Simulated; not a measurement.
# B2O: from the listed structure to its properties

Aim: for B2O, relax cell and atoms and compute bands, density of states and charges.

Program: an electronic-structure code. Level of theory: DFT PBE+D3(BJ), scalar-relativistic, plane waves, PAW. These are calculated values, not measurements.

## 1. The starting structure

It takes space group P-3m1 (No. 164, trigonal). Conventional cell: a = 2.879 Å, b = 2.879 Å, c = 7.052 Å, α = 90.00°, β = 90.00°, γ = 120.00°. Around B (site symmetry 3m) lie 1 B at 1.69 Å and 3 O at 1.74 Å. B (site symmetry 3m) has 3 B at 1.69 Å as nearest neighbours. O (site symmetry 3m) is surrounded by 4 B at 1.74 to 2.00 Å.

As a file:

```xyz
6
Lattice="2.8790 0.0000 0.0000 -1.4395 2.4933 0.0000 0.0000 0.0000 7.0520" Properties=species:S:1:pos:R:3 pbc="T T T"
B     0.0000    0.0000    2.6798
B     0.0000    0.0000    4.3722
B     1.4395    0.8311    0.1622
B     0.0000    1.6622    6.8898
O     1.4395    0.8311    2.1579
O     0.0000    1.6622    4.8941
```

Source of the structure: the Crystallography Open Database.

## 2. Probe: one point at the start

Input file input.yaml:

```yaml
crystal:
  lattice:
    - [2.8790012395, 0.0, 0.0]
    - [-1.4395006198, 2.4932882109, 0.0]
    - [0.0, 0.0, 7.052]
  atoms:
    - { symbol: B, position: [0.0, 0.0, 0.38] }
    - { symbol: B, position: [0.0, 0.0, 0.62] }
    - { symbol: B, position: [0.6666666667, 0.3333333333, 0.023] }
    - { symbol: B, position: [0.3333333333, 0.6666666667, 0.977] }
    - { symbol: O, position: [0.6666666667, 0.3333333333, 0.306] }
    - { symbol: O, position: [0.3333333333, 0.6666666667, 0.694] }
basis:
  ecutwfc: 420
kpoints:
  mp_grid: { grid: [6, 6, 4] }
hamiltonian:
  xc: pbe
  dispersion: d3bj
scf:
  occupations: { method: gaussian, width: 0.1 }
output:
  forces: true
  stress: true
  eigenvalues: true
```

Started as:

```
> dft run input.yaml --threads 1 --pin off --max-ram 2560MiB --backend cpu --events-out ev --progress --plain --runs-dir out
```

The program printed (excerpt; [...] marks lines left out):

```text
[...]
SCF converged after 6 iterations
Free energy (F): -1755.343077 eV
[...]
E sigma→0 (E₀):  -1755.338336 eV
Entropy (-TS):   -0.009483 eV (-1.581 meV/atom)
Fermi energy:    8.882781 eV
[...]
--- Forces (eV/Å), atoms counted from 1 ---
  atom   1  B      0.00000000    -0.00000000     0.07254901
  atom   2  B     -0.00000000     0.00000000    -0.07254901
  atom   3  B      0.00000000    -0.00000000    -0.02290809
  atom   4  B      0.00000000     0.00000000     0.02290809
  atom   5  O     -0.00000000    -0.00000000    -0.26036282
  atom   6  O      0.00000000     0.00000000     0.26036282
[...]
--- Stress (GPa, compression-positive) ---
      -31.655785      -0.000000      -0.000000
       -0.000000     -31.655785       0.000000
       -0.000000       0.000000      -3.436989
  P = ⅓ Tr σ = -22.2495 GPa (-222.495 kbar)
--- Band table (eV; the first three rows and the last of 24) ---
  k-point 0: bands = ["-14.6215", "-14.1132", "-3.6525", "-0.8264", "0.7506", "1.9069", "1.9069", "2.0364", "2.0364", "5.7396", "7.4122", "9.3637", "9.9388", "10.4900", "10.4900", "11.4256", "11.4256", "14.3910"]
[...]
```

It took 1.4 s on 1 thread of Arm Neoverse V1, shared host; peak memory 0.29 GiB.

The probe gives pressure -22.2 GPa, largest force 0.26 eV/Å, gap on this mesh none (metal). Stress or forces are large, so a loose relaxation on a coarse mesh comes first.

[end of part 1 of 4]
